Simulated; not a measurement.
# CSO: under pressure, part 3 of 4

The task, for CSO: put it under pressure.

DFT PBE+D3(BJ), scalar-relativistic, plane waves, PAW.

### Step 4. The cell under 2.7 GPa

At a set pressure the run lowers the enthalpy E + PV, so the energy alone may rise along the way.

input.yaml reads:

```yaml
crystal:
  lattice:
    - [2.8189419338, 1.6275168843, 1.8786703894]
    - [-2.8189419338, 1.6275168843, 1.8786703894]
    - [0.0, -3.2550337686, 1.8786703895]
  atoms:
    - { symbol: C, position: [0.7998903774, 0.7998903774, 0.7998903774] }
    - { symbol: S, position: [0.5230754294, 0.5230754294, 0.5230754294] }
    - { symbol: O, position: [1.0072341931, 1.0072341931, 1.0072341931] }
basis:
  ecutwfc: 420
kpoints:
  mp_grid: { grid: [6, 6, 6] }
hamiltonian:
  xc: pbe
  dispersion: d3bj
scf:
  occupations: { method: fixed }
output:
  forces: true
  stress: true
  eigenvalues: true
relax:
  adjacent_minimum: "off"
  f_tol: 0.002
  max_steps: 60
  cell: { stress_tol: 0.02, p_target: 2.7 }
```

Run with:

```console
dft run input.yaml --threads 2 --pin off --max-ram 5120MiB --backend cpu --events-out ev --progress --plain --runs-dir out
```

Output:

```text
Warning: RAYON_NUM_THREADS=2 ignored (pool sized by the plan → 2); use --threads N
Engine: dft, x86_64-unknown-linux-gnu
Pseudopotentials: kind: paw
Pseudopotential: C, paw, valence charge 4, recommended cutoff 420 eV (normal), C.paw
Pseudopotential: S, paw, valence charge 6, recommended cutoff 420 eV (normal), S.paw
Pseudopotential: O, paw, valence charge 6, recommended cutoff 420 eV (normal), O.paw
Functional definition: PBE
  parameter kappa = 0.804
  parameter beta = 0.06672455060314922
  exchange = pbe_x(kappa = kappa, mu = beta*pi^2/3)
  correlation = pbe_c(beta = beta)
Crystal: 3 atoms, lattice volume = 51.715 Å³
Basis set: ecut = 420 eV, 1021 PW (Γ), exchange–correlation on 54×54×54 points (8 copies of the dense FFT grid, shifted against one another)
Bands: 12, of which v1, the nominal top of the filled ones, is band 8 counted from 1 (7 counted from 0)
Symmetry: 6 space group operations
Space group: R3m (ITA 160), of the structure as read, at distance tolerance 3.7e-5 Å
k-points: 32 of 216 (time reversal used)
Non-local potential: C, projectors of the file, l = 0: 2, l = 1: 2, l = 2: 1
Non-local potential: S, projectors of the file, l = 0: 2, l = 1: 2, l = 2: 2
Non-local potential: O, projectors of the file, l = 0: 2, l = 1: 2, l = 2: 1
PAW form: soft (Blöchl's): semilocal exchange-correlation on the pseudo side does not see the compensation charge
PAW one-centre angular grid: C, 110 points (default); XC on 64 Gauss nodes
PAW one-centre angular grid: S, 110 points (default); XC on 64 Gauss nodes
PAW one-centre angular grid: O, 110 points (default); XC on 64 Gauss nodes
Initial density: superposition of atomic densities (neutral atoms: chi_scale 0, normalization atom), corrected by the library's trained network
Initial wavefunctions: pseudopotential atomic-orbital guess
Functional: x = pbe(κ = 0.804, μ = 0.2195149727645171), c = pbe(β = 0.06672455060314922)
SCF iter   1: F=—  HF=-1719.768327 eV  |F-HF|=—  |Δ(HF+E_count)|=         —  Δρ=5.29e-3  dr2=2.43e-2  ethr=1.77e-3  ⟨swp⟩=5.0  Hψ=2280  notcnv=0  defer=64
preconditioner: auto → none  [insulator: Δε(μ)=4.247 eV  Ē_g=11.792 eV  n_scr=12 (ndim 8)  ℏωp=19.3 eV  f_vac=0.011  ε∞_Penn≈3.7]
SCF iter   2: F=—  HF=-1719.765240 eV  |F-HF|=—  |Δ(HF+E_count)|=   3.09e-3  Δρ=4.55e-3  dr2=1.68e-2  ethr=1.52e-4  ⟨swp⟩=2.4  Hψ=860  notcnv=0  defer=64
SCF iter   3: F=—  HF=-1719.761447 eV  |F-HF|=—  |Δ(HF+E_count)|=   3.79e-3  Δρ=1.01e-3  dr2=3.24e-4  ethr=1.05e-4  ⟨swp⟩=2.9  Hψ=622  notcnv=0  defer=64
SCF iter   4: F=—  HF=-1719.761853 eV  |F-HF|=—  |Δ(HF+E_count)|=   4.07e-4  Δρ=5.76e-4  dr2=1.56e-4  ethr=2.03e-6  ⟨swp⟩=2.0  Hψ=704  notcnv=0  defer=64
SCF iter   5: F=—  HF=-1719.761913 eV  |F-HF|=—  |Δ(HF+E_count)|=   5.97e-5  Δρ=1.96e-4  dr2=1.09e-5  ethr=9.77e-7  ⟨swp⟩=2.5  Hψ=626  notcnv=0  defer=33
SCF iter   6: F=—  HF=-1719.762010 eV  |F-HF|=—  |Δ(HF+E_count)|=   9.72e-5  Δρ=4.27e-5  dr2=5.42e-7  ethr=6.79e-8  ⟨swp⟩=2.3  Hψ=623  notcnv=0
SCF iter   7: F=-1719.762012 eV  HF=-1719.762012 eV  |F-HF|=2.10e-8  |Δ(HF+E_count)|=   1.11e-6  Δρ=6.91e-6  dr2=9.25e-9  ethr=6.25e-10  ⟨swp⟩=7.1  Hψ=2354  notcnv=0
SCF 1 converged in 7 iterations: F = -1719.762012 eV  dr2 = 9.25e-9
relax step   1: F+E_penalty+E_count = -1719.76201153 eV  Δ(F+E_penalty+E_count) = +0.000e0 eV  max|allowed force component| = 3.215e-2 eV/Å  Δτ_max = 0.0000 Å  P = +2.594 GPa  Ω = 51.715 Å³  (7 SCF iters, dr2 threshold 1.00e-7 eV, accepted)
Crystal: 3 atoms, lattice volume = 51.575 Å³
Initial density: handed on by an earlier stage of this run
Initial wavefunctions: those handed on with the density
iter 1 solved again at ethr=5.62e-7 eV; its pass at ethr=3.10e-3 eV (dr2=8.99e-5 eV) is discarded
SCF iter   1: F=—  HF=-1719.759967 eV  |F-HF|=—  |Δ(HF+E_count)|=         —  Δρ=3.53e-4  dr2=6.80e-5  ethr=5.62e-7  ⟨swp⟩=2.5  Hψ=2369  notcnv=0  defer=64
preconditioner: auto → none  [insulator: Δε(μ)=4.233 eV  Ē_g=11.811 eV  n_scr=12 (ndim 8)  ℏωp=19.3 eV  f_vac=0.009  ε∞_Penn≈3.7]
SCF iter   2: F=—  HF=-1719.760020 eV  |F-HF|=—  |Δ(HF+E_count)|=   5.29e-5  Δρ=1.98e-4  dr2=3.26e-5  ethr=4.25e-7  ⟨swp⟩=2.2  Hψ=597  notcnv=0
SCF iter   3: F=—  HF=-1719.760013 eV  |F-HF|=—  |Δ(HF+E_count)|=   6.98e-6  Δρ=8.57e-5  dr2=1.43e-6  ethr=2.04e-7  ⟨swp⟩=2.2  Hψ=612  notcnv=0
SCF iter   4: F=—  HF=-1719.760014 eV  |F-HF|=—  |Δ(HF+E_count)|=   4.92e-7  Δρ=3.92e-5  dr2=5.25e-7  ethr=8.92e-9  ⟨swp⟩=2.7  Hψ=685  notcnv=0
SCF iter   5: F=-1719.760014 eV  HF=-1719.760014 eV  |F-HF|=1.33e-8  |Δ(HF+E_count)|=   1.73e-8  Δρ=1.51e-5  dr2=6.49e-8  ethr=4.34e-10  ⟨swp⟩=6.3  Hψ=2467  notcnv=0
SCF 2 converged in 5 iterations: F = -1719.760014 eV  dr2 = 6.49e-8
relax step   2: F+E_penalty+E_count = -1719.76001384 eV  Δ(F+E_penalty+E_count) = +1.998e-3 eV  max|allowed force component| = 1.002e-2 eV/Å  Δτ_max = 0.0013 Å  P = +2.694 GPa  Ω = 51.575 Å³  energy of the carried Pulay correction = +3.013e-4 eV  (5 SCF iters, dr2 threshold 6.95e-8 eV, accepted)
Crystal: 3 atoms, lattice volume = 51.615 Å³
iter 1 solved again at ethr=8.40e-9 eV; its pass at ethr=3.10e-3 eV (dr2=1.34e-6 eV) is discarded
SCF iter   1: F=—  HF=-1719.760536 eV  |F-HF|=—  |Δ(HF+E_count)|=         —  Δρ=6.82e-5  dr2=1.10e-6  ethr=8.40e-9  ⟨swp⟩=2.8  Hψ=2409  notcnv=0
preconditioner: auto → none  [insulator: Δε(μ)=4.237 eV  Ē_g=11.810 eV  n_scr=12 (ndim 8)  ℏωp=19.3 eV  f_vac=0.009  ε∞_Penn≈3.7]
SCF iter   2: F=—  HF=-1719.760595 eV  |F-HF|=—  |Δ(HF+E_count)|=   5.98e-5  Δρ=3.67e-5  dr2=4.29e-7  ethr=6.87e-9  ⟨swp⟩=2.8  Hψ=596  notcnv=0
SCF iter   3: F=—  HF=-1719.760595 eV  |F-HF|=—  |Δ(HF+E_count)|=   1.70e-8  Δρ=2.72e-5  dr2=2.38e-7  ethr=2.68e-9  ⟨swp⟩=2.0  Hψ=617  notcnv=0
SCF iter   4: F=-1719.760595 eV  HF=-1719.760595 eV  |F-HF|=5.38e-10  |Δ(HF+E_count)|=   3.97e-8  Δρ=5.18e-6  dr2=4.08e-9  ethr=3.92e-11  ⟨swp⟩=6.1  Hψ=2564  notcnv=0
SCF 3 converged in 4 iterations: F = -1719.760595 eV  dr2 = 4.08e-9
relax step   3: F+E_penalty+E_count = -1719.76059538 eV  Δ(F+E_penalty+E_count) = -5.815e-4 eV  max|allowed force component| = 3.867e-3 eV/Å  Δτ_max = 0.0005 Å  P = +2.692 GPa  Ω = 51.615 Å³  energy of the carried Pulay correction = +2.160e-4 eV  (4 SCF iters, dr2 threshold 6.27e-9 eV, accepted)
Crystal: 3 atoms, lattice volume = 51.606 Å³
iter 1 solved again at ethr=7.28e-10 eV; its pass at ethr=3.10e-3 eV (dr2=1.16e-7 eV) is discarded
SCF iter   1: F=—  HF=-1719.760408 eV  |F-HF|=—  |Δ(HF+E_count)|=         —  Δρ=2.12e-5  dr2=1.39e-7  ethr=7.28e-10  ⟨swp⟩=2.2  Hψ=2329  notcnv=0
preconditioner: auto → none  [insulator: Δε(μ)=4.237 eV  Ē_g=11.811 eV  n_scr=12 (ndim 8)  ℏωp=19.3 eV  f_vac=0.009  ε∞_Penn≈3.7]
SCF iter   2: F=—  HF=-1719.760469 eV  |F-HF|=—  |Δ(HF+E_count)|=   6.02e-5  Δρ=8.95e-6  dr2=1.83e-8  ethr=7.28e-10  ⟨swp⟩=2.0  Hψ=608  notcnv=0
SCF iter   3: F=—  HF=-1719.760469 eV  |F-HF|=—  |Δ(HF+E_count)|=  1.51e-10  Δρ=6.95e-6  dr2=1.92e-8  ethr=1.14e-10  ⟨swp⟩=2.0  Hψ=625  notcnv=0
SCF iter   4: F=-1719.760469 eV  HF=-1719.760469 eV  |F-HF|=2.41e-10  |Δ(HF+E_count)|=   3.98e-9  Δρ=1.85e-6  dr2=6.77e-10  ethr=5.84e-12  ⟨swp⟩=5.8  Hψ=2456  notcnv=0
SCF 4 converged in 4 iterations: F = -1719.760469 eV  dr2 = 6.77e-10
relax step   4: F+E_penalty+E_count = -1719.76046852 eV  Δ(F+E_penalty+E_count) = +1.269e-4 eV  max|allowed force component| = 1.463e-3 eV/Å  Δτ_max = 0.0002 Å  P = +2.699 GPa  Ω = 51.606 Å³  energy of the carried Pulay correction = +2.347e-4 eV  (4 SCF iters, dr2 threshold 9.35e-10 eV, accepted)
Initial wavefunctions: pseudopotential atomic-orbital guess (no wavefunctions were taken with the density)
iter 1 solved again at ethr=1.34e-6 eV; its pass at ethr=3.10e-3 eV (dr2=2.15e-4 eV) is discarded
SCF iter   1: F=—  HF=-1719.760098 eV  |F-HF|=—  |Δ(HF+E_count)|=         —  Δρ=1.93e-5  dr2=3.56e-8  ethr=1.34e-6  ⟨swp⟩=3.1  Hψ=3311  notcnv=0  defer=64
eigensolver tolerance schedule: the retry pair's looser diagonalisation over-reported the residual by 6035.57 of it (diagonalisation noise at an unbounded share of the residual, at the tolerance the schedule requests for it); recorded, not acted on — ethr = c·dr2/N_el stays at c = 1.0e-1
SCF iter   2: F=—  HF=-1719.760160 eV  |F-HF|=—  |Δ(HF+E_count)|=   6.24e-5  Δρ=9.70e-6  dr2=2.28e-8  ethr=2.22e-10  ⟨swp⟩=3.4  Hψ=855  notcnv=0  defer=64
SCF iter   3: F=—  HF=-1719.760160 eV  |F-HF|=—  |Δ(HF+E_count)|=   6.99e-9  Δρ=5.60e-6  dr2=5.33e-9  ethr=1.42e-10  ⟨swp⟩=2.5  Hψ=615  notcnv=0  defer=64
SCF iter   4: F=—  HF=-1719.760160 eV  |F-HF|=—  |Δ(HF+E_count)|=   4.26e-9  Δρ=2.60e-6  dr2=1.10e-9  ethr=3.33e-11  ⟨swp⟩=2.4  Hψ=653  notcnv=0  defer=64
SCF iter   5: F=—  HF=-1719.760160 eV  |F-HF|=—  |Δ(HF+E_count)|=   1.16e-9  Δρ=1.11e-6  dr2=2.90e-10  ethr=6.89e-12  ⟨swp⟩=2.8  Hψ=662  notcnv=0  defer=64
SCF iter   6: F=—  HF=-1719.760160 eV  |F-HF|=—  |Δ(HF+E_count)|=  1.10e-10  Δρ=4.03e-7  dr2=4.70e-11  ethr=1.81e-12  ⟨swp⟩=2.9  Hψ=643  notcnv=0  defer=64
SCF iter   7: F=-1719.760160 eV  HF=-1719.760160 eV  |F-HF|=1.36e-12  |Δ(HF+E_count)|=  6.59e-12  Δρ=8.36e-8  dr2=2.59e-12  ethr=1.00e-12  ⟨swp⟩=8.8  Hψ=2717  notcnv=0
SCF 5 converged in 7 iterations: F = -1719.760160 eV  dr2 = 2.59e-12
relax step   5: F+E_penalty+E_count = -1719.76016018 eV  Δ(F+E_penalty+E_count) = +3.083e-4 eV  max|allowed force component| = 1.547e-3 eV/Å  Δτ_max = 0.0000 Å  P = +2.690 GPa  Ω = 51.606 Å³  stress off target by 6.88e-2 GPa  SCF on the basis re-selected at this cell (its energy is not comparable with the rows above)  (7 SCF iters)
basis re-selected at this cell: Δ(F+E_penalty+E_count) = +3.083e-4 eV, ΔP = -0.008 GPa vs the last step (what re-selecting the basis moved, of the pressure what is left beyond the Pulay correction that the steps carried, after the strain that the cell walked since its last selection, with what the two solves' SCF thresholds leave and, on support functions, any second-order correction that the steps lacked; it is no measure of the basis error at this ecutwfc). This SCF's stress stands 6.88e-2 GPa from its target on what of the cell is left free (relax.cell.stress_tol is 2.00e-2 GPa) and its largest allowed force component is 1.55e-3 eV/Å (relax.f_tol is 2.00e-3 eV/Å): not within both, so this SCF does not close the relaxation
Crystal: 3 atoms, lattice volume = 51.609 Å³
iter 1 solved again at ethr=6.15e-8 eV; its pass at ethr=3.10e-3 eV (dr2=9.84e-6 eV) is discarded
SCF iter   1: F=—  HF=-1719.760123 eV  |F-HF|=—  |Δ(HF+E_count)|=         —  Δρ=1.99e-4  dr2=9.69e-6  ethr=6.15e-8  ⟨swp⟩=2.9  Hψ=2416  notcnv=0  defer=60
SCF iter   2: F=—  HF=-1719.760186 eV  |F-HF|=—  |Δ(HF+E_count)|=   6.27e-5  Δρ=9.85e-5  dr2=4.69e-6  ethr=6.05e-8  ⟨swp⟩=2.4  Hψ=639  notcnv=0  defer=60
SCF iter   3: F=—  HF=-1719.760185 eV  |F-HF|=—  |Δ(HF+E_count)|=   8.79e-7  Δρ=6.38e-5  dr2=5.40e-7  ethr=2.93e-8  ⟨swp⟩=2.2  Hψ=611  notcnv=0  defer=59
SCF iter   4: F=—  HF=-1719.760185 eV  |F-HF|=—  |Δ(HF+E_count)|=   9.56e-8  Δρ=2.51e-5  dr2=2.59e-7  ethr=3.37e-9  ⟨swp⟩=2.7  Hψ=640  notcnv=0  defer=60
SCF iter   5: F=-1719.760185 eV  HF=-1719.760185 eV  |F-HF|=8.49e-10  |Δ(HF+E_count)|=   4.47e-8  Δρ=4.05e-6  dr2=3.43e-9  ethr=7.39e-11  ⟨swp⟩=6.7  Hψ=2589  notcnv=0
SCF 6 converged in 5 iterations: F = -1719.760185 eV  dr2 = 3.43e-9
relax step   6: F+E_penalty+E_count = -1719.76018525 eV  Δ(F+E_penalty+E_count) = -2.507e-5 eV  max|allowed force component| = 3.038e-3 eV/Å  Δτ_max = 0.0012 Å  P = +2.698 GPa  Ω = 51.609 Å³  energy of the carried Pulay correction = -3.493e-5 eV  (5 SCF iters, dr2 threshold 1.18e-8 eV, accepted)
Crystal: 3 atoms, lattice volume = 51.608 Å³
iter 1 solved again at ethr=2.20e-10 eV; its pass at ethr=3.10e-3 eV (dr2=3.52e-8 eV) is discarded
SCF iter   1: F=—  HF=-1719.760115 eV  |F-HF|=—  |Δ(HF+E_count)|=         —  Δρ=1.05e-5  dr2=3.30e-8  ethr=2.20e-10  ⟨swp⟩=2.7  Hψ=2360  notcnv=0
preconditioner: auto → none  [insulator: Δε(μ)=4.236 eV  Ē_g=11.811 eV  n_scr=12 (ndim 8)  ℏωp=19.3 eV  f_vac=0.009  ε∞_Penn≈3.7]
SCF iter   2: F=—  HF=-1719.760179 eV  |F-HF|=—  |Δ(HF+E_count)|=   6.34e-5  Δρ=5.43e-6  dr2=1.54e-8  ethr=2.06e-10  ⟨swp⟩=2.0  Hψ=611  notcnv=0
SCF iter   3: F=—  HF=-1719.760179 eV  |F-HF|=—  |Δ(HF+E_count)|=   2.80e-9  Δρ=2.95e-6  dr2=1.73e-9  ethr=9.66e-11  ⟨swp⟩=2.6  Hψ=644  notcnv=0
SCF iter   4: F=-1719.760179 eV  HF=-1719.760179 eV  |F-HF|=1.91e-10  |Δ(HF+E_count)|=  3.00e-10  Δρ=1.17e-6  dr2=4.01e-10  ethr=3.61e-12  ⟨swp⟩=5.5  Hψ=1894  notcnv=0
SCF 7 converged in 4 iterations: F = -1719.760179 eV  dr2 = 4.01e-10
relax step   7: F+E_penalty+E_count = -1719.76017884 eV  Δ(F+E_penalty+E_count) = +6.409e-6 eV  max|allowed force component| = 6.113e-4 eV/Å  Δτ_max = 0.0000 Å  P = +2.700 GPa  Ω = 51.608 Å³  energy of the carried Pulay correction = -3.469e-5 eV  (4 SCF iters, dr2 threshold 5.77e-10 eV, accepted)
iter 1 solved again at ethr=1.35e-6 eV; its pass at ethr=3.10e-3 eV (dr2=2.16e-4 eV) is discarded
SCF iter   1: F=—  HF=-1719.760132 eV  |F-HF|=—  |Δ(HF+E_count)|=         —  Δρ=3.84e-5  dr2=2.30e-8  ethr=1.35e-6  ⟨swp⟩=3.0  Hψ=3306  notcnv=0  defer=64
eigensolver tolerance schedule: the retry pair's looser diagonalisation over-reported the residual by 9377.13 of it (diagonalisation noise at an unbounded share of the residual, at the tolerance the schedule requests for it); recorded, not acted on — ethr = c·dr2/N_el stays at c = 1.0e-1
SCF iter   2: F=—  HF=-1719.760217 eV  |F-HF|=—  |Δ(HF+E_count)|=   8.49e-5  Δρ=1.95e-5  dr2=1.31e-8  ethr=1.44e-10  ⟨swp⟩=3.2  Hψ=875  notcnv=0  defer=64
SCF iter   3: F=—  HF=-1719.760221 eV  |F-HF|=—  |Δ(HF+E_count)|=   4.51e-6  Δρ=1.04e-5  dr2=4.27e-9  ethr=8.21e-11  ⟨swp⟩=2.5  Hψ=682  notcnv=0  defer=64
SCF iter   4: F=—  HF=-1719.760223 eV  |F-HF|=—  |Δ(HF+E_count)|=   1.70e-6  Δρ=2.08e-6  dr2=1.63e-10  ethr=2.67e-11  ⟨swp⟩=2.0  Hψ=576  notcnv=0  defer=64
SCF iter   5: F=—  HF=-1719.760223 eV  |F-HF|=—  |Δ(HF+E_count)|=   6.93e-8  Δρ=4.49e-7  dr2=9.12e-11  ethr=1.02e-12  ⟨swp⟩=2.0  Hψ=640  notcnv=0  defer=64
SCF iter   6: F=—  HF=-1719.760223 eV  |F-HF|=—  |Δ(HF+E_count)|=  4.08e-10  Δρ=1.76e-7  dr2=1.34e-11  ethr=1.00e-12  ⟨swp⟩=1.6  Hψ=498  notcnv=0  defer=64
SCF iter   7: F=-1719.760223 eV  HF=-1719.760223 eV  |F-HF|=2.50e-12  |Δ(HF+E_count)|=  1.61e-11  Δρ=2.79e-8  dr2=1.18e-13  ethr=1.00e-12  ⟨swp⟩=9.7  Hψ=2510  notcnv=0
SCF 8 converged in 7 iterations: F = -1719.760223 eV  dr2 = 1.18e-13
relax step   8: F+E_penalty+E_count = -1719.76022281 eV  Δ(F+E_penalty+E_count) = -4.397e-5 eV  max|allowed force component| = 5.192e-4 eV/Å  Δτ_max = 0.0000 Å  P = +2.700 GPa  Ω = 51.608 Å³  stress off target by 5.06e-3 GPa  SCF on the basis re-selected at this cell (its energy is not comparable with the rows above)  (7 SCF iters)
basis re-selected at this cell: Δ(F+E_penalty+E_count) = -4.397e-5 eV, ΔP = +0.000 GPa vs the last step (what re-selecting the basis moved, of the pressure what is left beyond the Pulay correction that the steps carried, after the strain that the cell walked since its last selection, with what the two solves' SCF thresholds leave and, on support functions, any second-order correction that the steps lacked; it is no measure of the basis error at this ecutwfc). This SCF's stress stands 5.06e-3 GPa from its target on what of the cell is left free (relax.cell.stress_tol is 2.00e-2 GPa) and its largest allowed force component is 5.19e-4 eV/Å (relax.f_tol is 2.00e-3 eV/Å): within both
SCF converged after 7 iterations
Free energy (F): -1719.760223 eV
Harris-Foulkes:  -1719.760223 eV  (|F-HF|=2.50e-12)
Internal energy: -1719.760223 eV  (E = F + TS)
E sigma→0 (E₀):  -1719.760223 eV
Fermi energy:    1.263244 eV
--- Per-component energies (eV) ---
  E_band       = -94.801149
  E_kinetic    = 367.035693
  E_local      = -832.730963  (includes V_loc(G=0)·N_el)
  E_nonlocal   = 105.815488
  E_hartree    = 274.435157
  E_xc         = -215.489642
  E_vxc        = -236.219267  (∫ρ·V_xc dr)
  E_paw        = -857.811663  (= ΣΔE_a)
  E_vpaw       = -47.574844  (= ΣTr[D̂ρ^β])
  E_aug_tail   = 0.002431  (compensation charges beyond the density's cutoff)
  E_ewald      = -560.594010
  E_disp       = -0.422713  (pairwise vdW)
  E_smearing   = -0.000000  (= −TS)
  E_closure    = 0.000000  (closes the sum)
  Σ components = -1719.760223   (vs F -1719.760223, Δ=0.00e0)
--- Forces (eV/Å), atoms counted from 1 ---
  atom   1  C     -0.00000000     0.00000000     0.00051909
  atom   2  S      0.00000000    -0.00000000    -0.00012464
  atom   3  O      0.00000000    -0.00000000    -0.00039479
  max |Σ_I F_I| component: 3.38e-7 eV/Å
--- Stress (GPa, compression-positive) ---
        2.702423      -0.000000       0.000000
       -0.000000       2.702423      -0.000000
        0.000000      -0.000000       2.694944
  P = ⅓ Tr σ = 2.6999 GPa (26.999 kbar)
--- Band table (eV; the first three rows and the last of 32) ---
  k-point 0: bands = ["-20.3913", "-12.5570", "-5.8755", "-3.0509", "-3.0509", "-2.7477", "0.8801", "0.8801", "5.4992", "5.4992", "7.3458", "10.3004"]
  k-point 1: bands = ["-20.3809", "-12.5473", "-5.7550", "-3.3128", "-3.0570", "-2.8686", "0.6851", "0.9717", "5.5296", "5.8015", "7.9770", "10.2598"]
  k-point 2: bands = ["-20.3599", "-12.5280", "-5.4223", "-3.9104", "-3.0903", "-3.0682", "0.3473", "1.1630", "5.5856", "6.4497", "9.2143", "10.2981"]
  k-point 31: bands = ["-20.2923", "-12.2306", "-5.3453", "-3.8808", "-3.8808", "-3.7880", "0.0200", "0.0200", "7.1316", "7.1316", "8.3514", "11.7109"]
--- Relaxed structure (6 steps of the walk, 6 accepted, 2 SCFs on fresh bases) ---
  F+E_penalty+E_count = -1719.76022281 eV   max|allowed force component| = 5.192e-4 eV/Å   (the final SCF, on the basis selected at the relaxed cell)
  cell:  # Å, volume = 51.6084 Å³
    - [2.8161072904463693, 1.6258803022253168, 1.8785890181604123]
    - [-2.8161072904463693, 1.6258803022253168, 1.8785890181604123]
    - [-2.3741189571130443e-34, -3.25176060439292, 1.8785890182103622]
  atoms:
    - { symbol: C, position: [0.7998833515067316, 0.7998833515067316, 0.7998833515067317] }
    - { symbol: S, position: [0.5231352601356412, 0.5231352601356412, 0.5231352601356412] }
    - { symbol: O, position: [1.0071813882576273, 1.0071813882576273, 1.0071813882576275] }
```

It took 14 s on 2 threads of AMD EPYC 7R43 (Zen 3), shared host; peak memory 0.38 GiB.

Relaxation path:

| step | E - E(step 1) (eV/cell) | largest force component (eV/Å) | pressure (GPa) | volume (Å³) |
| --- | --- | --- | --- | --- |
| 1 | 0.0000 | 0.0322 | 2.59 | 51.71 |
| 2 | 0.0020 | 0.0100 | 2.69 | 51.58 |
| 3 | 0.0014 | 0.0039 | 2.69 | 51.61 |
| 4 | 0.0015 | 0.0015 | 2.70 | 51.61 |
| 5 | 0.0019 | 0.0015 | 2.69 | 51.61 |
| 6 | 0.0018 | 0.0030 | 2.70 | 51.61 |
| 7 | 0.0018 | 0.0006 | 2.70 | 51.61 |
| 8 | 0.0018 | 0.0005 | 2.70 | 51.61 |

Step 1 is the start. Steps 5, 8 each repeat the geometry before them on a plane-wave basis chosen anew, so the energy can jump there without any move.

Lengths and angles in the start's conventional setting:

«Before» is this run's own start.

|  | before | after | change |
| --- | --- | --- | --- |
| a (Å) | 5.638 | 5.632 | -0.1 % |
| b (Å) | 5.638 | 5.632 | -0.1 % |
| c (Å) | 5.636 | 5.636 | 0.0 % |
| volume (Å³/atom) | 17.24 | 17.20 | -0.2 % |
| shortest distance (Å) | 1.169 | 1.168 | 0.0 % |
| space group (0.01 Å) | R3m | R3m | same |

Forces and stress were held to the start's 6 operations: a distortion of lower symmetry was not tested.

[end of part 3 of 4]
